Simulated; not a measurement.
The system is CoMo.

```
Mo Co
1.0
     2.69493    0.00000    0.00000
    -1.34746    2.33388    0.00000
     0.00000    0.00000    4.18362
Mo Co
1 1
Direct
  0.33333 0.66667 0.00000
  0.66667 0.33333 0.50000
```

The cell comes from a database or a generator and needn't be the stable form of this composition.

Base run:

```yaml
Program: an electronic-structure code
Functional: PBEsol
Potentials_or_basis: built-in PAW
Cutoff: 420 eV
Density_cutoff: 1680 eV
k_mesh: 11 × 11 × 7
Occupations: fermi-dirac, width 0.05 eV
Spin: collinear spin, ferromagnetic start
Starting_moments: "[1.0, 2.0] μB"
```

Its results: band gap on the k mesh none (metal or under the smearing width); net moment 0.51 μB per cell; site moments Mo -0.04; Co +0.59 μB.

**Question.** After a change of settings the same cell gave: band gap on the k mesh none (metal or under the smearing width); net moment 1.51 μB per cell; site moments Mo -0.13; Co +1.84 μB. Which change was it?
A. functional from PBEsol to HSE03; k mesh from 11 × 11 × 7 to 6 × 6 × 4
B. functional from PBEsol to r2SCAN50; cutoff from 420 eV to 500 eV; density cutoff from 1680 eV to 2000 eV; k mesh from 11 × 11 × 7 to 6 × 6 × 4
C. occupations from fermi-dirac, width 0.05 eV to gaussian, width 0.1 eV
D. functional from PBEsol to PBEsol0; k mesh from 11 × 11 × 7 to 6 × 6 × 4

**Answer.** D.

Caveats: some runs use coarse meshes; the magnetic or orbital state may not be the lowest (some runs).

Not every run made on this cell is shown here.

Cost: 9 timed runs behind this (inputs of 2 atoms) took 5.9 s to 5.1 min of wall time each (median 94 s), on 2 threads of AMD EPYC 7R13 (Zen 3) or Arm Neoverse V1, plus one NVIDIA H100 GPU for 3 of the runs. Of these: PBEsol single point, 5.9 s on 2 threads; PBEsol0 single point, 5.1 min on one NVIDIA H100 GPU, with 2 threads. This isn't a like-for-like benchmark. The hosts were shared, so the times are rough. The program was a development build.
